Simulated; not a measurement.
# Al⁺ in [Ne] 3s2: an all-electron calculation

What are the levels of the aluminium ion Al+, how large are its shells, and how does its energy divide?

Program: a radial shooting solver on a logarithmic mesh, Libxc functionals. Level of theory: non-relativistic Kohn-Sham, TASK exchange with Perdew-Wang LDA correlation, spin-unpolarised, spherical densities, point nucleus. These are calculated values, not measurements, unless marked.

**1. Starting point**

- element: aluminium (Z = 13)
- charge: +1
- electrons: 12
- configuration: [Ne] 3s2

Outer shells as boxes (Hund's rule):

Al⁺
```
[Ne] core
3s [↑↓]
```

**2. The calculation**

The run's settings:

```text
Z 13
configuration [Ne] 3s2 3p0 4s0
relativity non-relativistic
functional task,pw
spin unpolarised
nucleus point
```

**Question.** What will this run give?

The runs gave:

| quantity | value |
| --- | --- |
| total energy | -242.07080 hartree |
| exchange-correlation share of it | 7.55 % |
| −T/E | 0.9974 |
| highest occupied level | 3s, -15.087 eV |
| most extended occupied level | 3s, <r> = 2.45 bohr |
| radius at density 0.001 e/bohr³ | 3.96 bohr |
| maxima of the radial density | 3 |
| ionisation energy, NIST | 18.829 (exp.) eV |

What this shows: The radial density shows 3 maxima for 3 occupied principal shells. −T/E = 0.9974, near the virial value of 1. Minus the highest eigenvalue, 15.087 eV, is 80 % of the tabulated ionisation energy (18.829 eV); the potential of a semilocal functional falls off too fast, so its top eigenvalue is too shallow. 

**Sources of the measured values.**

From NIST: ionisation energy of Al⁺ 18.8285 eV.

Timing: the run behind this took 0.07 s of wall time on one thread (processor not recorded).
